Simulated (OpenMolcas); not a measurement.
# Tc³⁺ among point charges: CASSCF and CASPT2 levels and susceptibility

Aim: the splitting of the states of Tc³⁺ in the field of 6 point charges, its lowest levels with spin-orbit coupling and its magnetic susceptibility.

The numbers are computed with OpenMolcas 26.06 (state-averaged CASSCF and CASPT2, spin-orbit coupling by RASSI with atomic mean-field integrals), except any that are marked as measured or tabulated.

## Step 1: Starting point

| Property | Result |
| --- | --- |
| Species | Tc³⁺ (technetium, Z = 43, 40 electrons) |
| Basis | ANO-RCC-VTZP [7s6p4d2f1g], 68 functions |
| Scalar Hamiltonian | DKH2, point nucleus |
| Inactive shells | 1s 2s 2p 3s 3p 3d 4s 4p |
| Active space | 4 electrons in 5 orbitals (4d) |
| Some configurations of this space | 4d⁴ |
| Orbitals | optimised for each spin and parity, averaged over all roots |

The outer shells:

4d4
```
4d [↑ ][↑ ][↑ ][↑ ][  ]
```

The ion sits among 6 point charges of -1.5 e arranged as an octahedron (Oh), 2.13 Å from the ion.

Each step is its own input file, run in one work folder so that later steps find the files of earlier ones. Labels, J, g values, rates, χT and fits are worked out afterwards by a script from the matrices that RASSI stores. The input lists half of the charges; inversion (Group=XYZ) makes the rest.

## Step 2: GATEWAY and SEWARD: basis and integrals

Contents of a.inp:

```
&GATEWAY
Coord
1

Tc 0.0 0.0 0.0
Basis=ANO-RCC-VTZP
Group=XYZ
NoMove
AngMom=0.0 0.0 0.0
AMFI
XField
3 Angstrom 0
2.130000 0.000000 0.000000 -1.500000
0.000000 2.130000 0.000000 -1.500000
0.000000 0.000000 2.130000 -1.500000
&SEWARD
```

Output:

```text
Basis set label: TC.ANO-RCC...7S6P4D2F1G.

      Electronic valence basis set:
      ------------------
      Associated Effective Charge  43.000000 au
      Associated Actual Charge     43.000000 au
      Nuclear Model: Point charge

      Shell  nPrim  nBasis  Cartesian Spherical Contaminant
         s      21       7        X
         p      18       6        X
         d      13       4                 X
         f       6       2                 X
         g       4       1                 X
                  Relativistic Douglas-Kroll-Hess integrals:
                    - DKH order of Hamiltonian: 2
                    - DKH order of Properties : 0
                  Atomic mean-field integrals
```

## Step 3: Reference wave functions, quintets of even parity, 5 roots

Contents of a.inp:

```
&RASSCF
FileOrb=start.orb
Symmetry=1
Spin=5
nActEl=4 0 0
Inactive=9 9
Ras2=5 0
CIRoot=5 5 1
SDav=5
CIMx=300
Iter=120 100
PrWF=0.3
OrbListing=Nothing
MaxOrb=0
>>> COPY $Project.JobIph JOB001
```

start.orb holds the contracted functions of the basis, ordered by shell, or the orbitals of the step before.

Output, cut to the lines that bear on the results:

```text
[...]
      Number of active orbitals                  5
[...]
      Spin quantum number                      2.0
[...]
      Active orbitals                            5   0
[...]
      Number of CSFs                             5
      Number of root(s) required                 5
[...]
      Convergence after  8 iterations
[...]
      Natural orbitals and occupation numbers for root  1
      sym 1:   1.000000   1.000000   1.000000   1.000000   0.000000
      Natural orbitals and occupation numbers for root  2
      sym 1:   1.000000   1.000000   0.000000   1.000000   1.000000
      Natural orbitals and occupation numbers for root  3
      sym 1:   0.000000   1.000000   1.000000   1.000000   1.000000
::    RASSCF root number  1 Total energy:  -4287.42418407
::    RASSCF root number  2 Total energy:  -4287.42418407
::    RASSCF root number  3 Total energy:  -4287.39575524
::    RASSCF root number  4 Total energy:  -4287.39575524
::    RASSCF root number  5 Total energy:  -4287.39575524
```

## Step 4: CASSCF: triplets of even parity, 45 roots

Contents of a.inp:

```
&RASSCF
FileOrb=start.orb
Symmetry=1
Spin=3
nActEl=4 0 0
Inactive=9 9
Ras2=5 0
CIRoot=45 45 1
SDav=45
CIMx=300
Iter=120 100
PrWF=0.3
OrbListing=Nothing
MaxOrb=0
>>> COPY $Project.JobIph JOB002
```

Output, cut to the lines that bear on the results:

```text
[...]
      Number of active orbitals                  5
[...]
      Spin quantum number                      1.0
[...]
      Active orbitals                            5   0
[...]
      Number of CSFs                            45
      Number of root(s) required                45
[...]
      Convergence after  7 iterations
[...]
      Natural orbitals and occupation numbers for root  1
      sym 1:   1.841847   0.999786   0.121043   1.000114   0.037211
      Natural orbitals and occupation numbers for root  2
      sym 1:   0.039131   1.856847   1.011842   0.984893   0.107286
      Natural orbitals and occupation numbers for root  3
      sym 1:   1.011864   0.984860   0.039149   1.856906   0.107221
::    RASSCF root number  1 Total energy:  -4287.36337307
::    RASSCF root number  2 Total energy:  -4287.36337307
::    RASSCF root number  3 Total energy:  -4287.36337307
[...]
::    RASSCF root number 27 Total energy:  -4287.28967705
::    RASSCF root number 28 Total energy:  -4287.28508415
::    RASSCF root number 29 Total energy:  -4287.28508415
::    RASSCF root number 30 Total energy:  -4287.28508415
```

## Step 5: CASSCF: singlets of even parity, 50 roots

Contents of a.inp:

```
&RASSCF
FileOrb=start.orb
Symmetry=1
Spin=1
nActEl=4 0 0
Inactive=9 9
Ras2=5 0
CIRoot=50 50 1
SDav=50
CIMx=300
Iter=120 100
PrWF=0.3
OrbListing=Nothing
MaxOrb=0
>>> COPY $Project.JobIph JOB003
```

Output, cut to the lines that bear on the results:

```text
[...]
      Number of active orbitals                  5
[...]
      Spin quantum number                      0.0
[...]
      Active orbitals                            5   0
[...]
      Number of CSFs                            50
      Number of root(s) required                50
[...]
      Convergence after  6 iterations
[...]
      Natural orbitals and occupation numbers for root  1
      sym 1:   1.515332   1.658985   0.080123   0.652993   0.092567
      Natural orbitals and occupation numbers for root  2
      sym 1:   1.816558   1.165118   0.112495   0.841509   0.064320
      Natural orbitals and occupation numbers for root  3
      sym 1:   0.803071   1.214971   0.057041   1.813406   0.111510
::    RASSCF root number  1 Total energy:  -4287.32286508
::    RASSCF root number  2 Total energy:  -4287.32286508
::    RASSCF root number  3 Total energy:  -4287.32286508
[...]
::    RASSCF root number 27 Total energy:  -4287.24211702
::    RASSCF root number 28 Total energy:  -4287.23130578
::    RASSCF root number 29 Total energy:  -4287.23079269
::    RASSCF root number 30 Total energy:  -4287.23079269
```

## Step 6: RASSI: spin-orbit coupling between the states

Contents of a.inp:

```
&RASSI
NrOfJobIphs=3 5 45 50
1 2 3 4 5
1 2 3 4 5 6 7 8 9 10 11 12 13 14 15 16 17 18 19 20 21 22 23 24 25 26 27
28 29 30 31 32 33 34 35 36 37 38 39 40 41 42 43 44 45
1 2 3 4 5 6 7 8 9 10 11 12 13 14 15 16 17 18 19 20 21 22 23 24 25 26 27
28 29 30 31 32 33 34 35 36 37 38 39 40 41 42 43 44 45 46 47 48 49 50
IphNames
JOB001
JOB002
JOB003
EJob
SpinOrbit
DIPRint=1.0
SOCoupling=1000.0
Subsets=2
Property=9
'ANGMOM' 1 'ANGMOM' 2 'ANGMOM' 3 'MLTPL  1' 1 'MLTPL  1' 2 'MLTPL  1' 3
'AMFI' 1 'AMFI' 2 'AMFI' 3
SOProperty=3
'ANGMOM' 1 'ANGMOM' 2 'ANGMOM' 3
```

Output, cut to the lines that bear on the results:

```text
SPIN-FREE ENERGIES:
  (Shifted by EMIN (a.u.) =      -4287.4241840700)
 SF State       Relative EMIN(au)   Rel lowest level(eV)    D:o, cm**(-1)      L_eff
     1             0.0000000000        0.0000000000              0.0000         2.0
     2             0.0000000000        0.0000000000              0.0000         2.0
     3             0.0284288281        0.7735878220           6239.4066         2.0
     4             0.0284288281        0.7735878220           6239.4066         2.0
     5             0.0284288281        0.7735878220           6239.4066         2.0
     6             0.0608110001        1.6547516122          13346.4718         4.1
     7             0.0608110001        1.6547516122          13346.4718         4.1
     8             0.0608110001        1.6547516122          13346.4718         4.1
     9             0.0816074929        2.2206530105          17910.7744         4.9
    10             0.0816074929        2.2206530105          17910.7744         4.9
[...]
Eigenvalues of complex Hamiltonian:
   -----------------------------------
  (Shifted by EMIN (a.u.) =      -4287.4241840700)
 SO State       Relative EMIN(au)   Rel lowest level(eV)    D:o, cm**(-1)     J-value
     1            -0.0023512613        0.0000000000              0.0000         1.8
     2            -0.0017430220        0.0165510341            133.4931         2.2
     3            -0.0017430220        0.0165510341            133.4931         2.2
     4            -0.0017430220        0.0165510341            133.4931         1.5
     5            -0.0011620543        0.0323599705            261.0008         2.2
     6            -0.0011620543        0.0323599705            261.0008         2.1
     7            -0.0007836078        0.0426580252            344.0602         2.2
     8            -0.0007836078        0.0426580252            344.0602         2.3
     9            -0.0007836078        0.0426580252            344.0602         2.3
    10            -0.0003891915        0.0533906399            430.6246         2.4
    11             0.0257826877        0.7655637520           6174.6881         2.0
[...]
```

These steps took 35 s in all on 1 thread, shared host.

States without spin-orbit coupling:

| state | degeneracy | E (cm-1) | free-ion L (%) |
| --- | --- | --- | --- |
| 5E | 2 | 0 | D (100) |
| 5T2 | 3 | 6239 | D (100) |
| 3T1 | 3 | 13346 | H (54) |
| 3E | 2 | 17911 | H (94) |
| 3T1 | 3 | 18709 | H (43) |
| 3T2 | 3 | 19222 | F (47) |
| 3A2 | 1 | 20775 | F (100) |
| 3A1 | 1 | 21412 | G (100) |
| 1T2 | 3 | 22237 | G (48) |
| 1E | 2 | 22735 | I (80) |
| 3T1 | 3 | 23943 | H (70) |
| 3E | 2 | 24099 | G (79) |
| 3T2 | 3 | 25081 | H (47) |
| 3T1 | 3 | 26135 | G (48) |
| 1A1 | 1 | 26378 | G (42) |
| 1A2 | 1 | 26676 | I (98) |
| 1T2 | 3 | 26999 | I (59) |
| 1T1 | 3 | 28250 | I (52) |
| 3T2 | 3 | 29521 | G (74) |
| 3T1 | 3 | 30529 | F (38) |
| 3E | 2 | 30591 | D (81) |
| 1E | 2 | 31763 | G (60) |
| 3T2 | 3 | 32006 | D (91) |
| 1T2 | 3 | 32699 | I (88) |

With spin-orbit coupling:

```csv
E (cm-1),Degeneracy,Label,2S+1
0.0,1,A1,5
133.5,3,T1,5
261.0,2,E,5
344.1,3,T2,5
430.6,1,A2,5
6175,3,T2,5
6224,3,T1,5
6290,1,A1,5
6881,3,T1,5
6907,2,E,5
7287,3,T2,5
12919,1,A1,3
13483,3,T1,3
13770,3,T2,3
13871,2,E,3
18074,1,A1,3
18097,3,T2,3
18178,3,T1,3
18560,3,T1,3
18939,2,E,3
19413,3,T2,3
19511,3,T1,3
19923,2,E,3
20022,3,T2,3
```

The table of states holds 24 of 43 computed; the rest, higher up, is left out.

Powder χT (cm³ K/mol): 0.04 at 2 K, 0.11 at 5 K, 0.22 at 10 K, 0.44 at 20 K, 1.06 at 50 K, 1.71 at 100 K, 2.02 at 150 K, 2.19 at 200 K, 2.30 at 250 K, 2.36 at 300 K.

A ligand-field fit to the states below 45000 cm-1 gives 10Dq = 6547 cm-1, B = 851 cm-1 and C = 3468 cm-1 (C/B = 4.08), with a deviation of 96 cm-1.

Orbitals of the lowest block (energies include the constant potential of the surroundings):

| shell | space | energy (hartree) | mean occupation | ⟨r²⟩ (bohr²) |
| --- | --- | --- | --- | --- |
| 1s | inactive | -776.2494 | 2.000 | 0.00155 |
| 2s | inactive | -112.6898 | 2.000 | 0.0262 |
| 2p | inactive | -100.5572 | 6.000 | 0.0207 |
| 3s | inactive | -19.9614 | 2.000 | 0.195 |
| 3p | inactive | -15.8597 | 6.000 | 0.199 |
| 3d | inactive | -9.2034 | 10.000 | 0.189 |
| 4s | inactive | -2.1810 | 2.000 | 1.27 |
| 4p | inactive | -0.9357 | 6.000 | 1.54 |
| 4d | RAS2 |  | 4.000 | 2.70 |

[end of part 1 of 2]
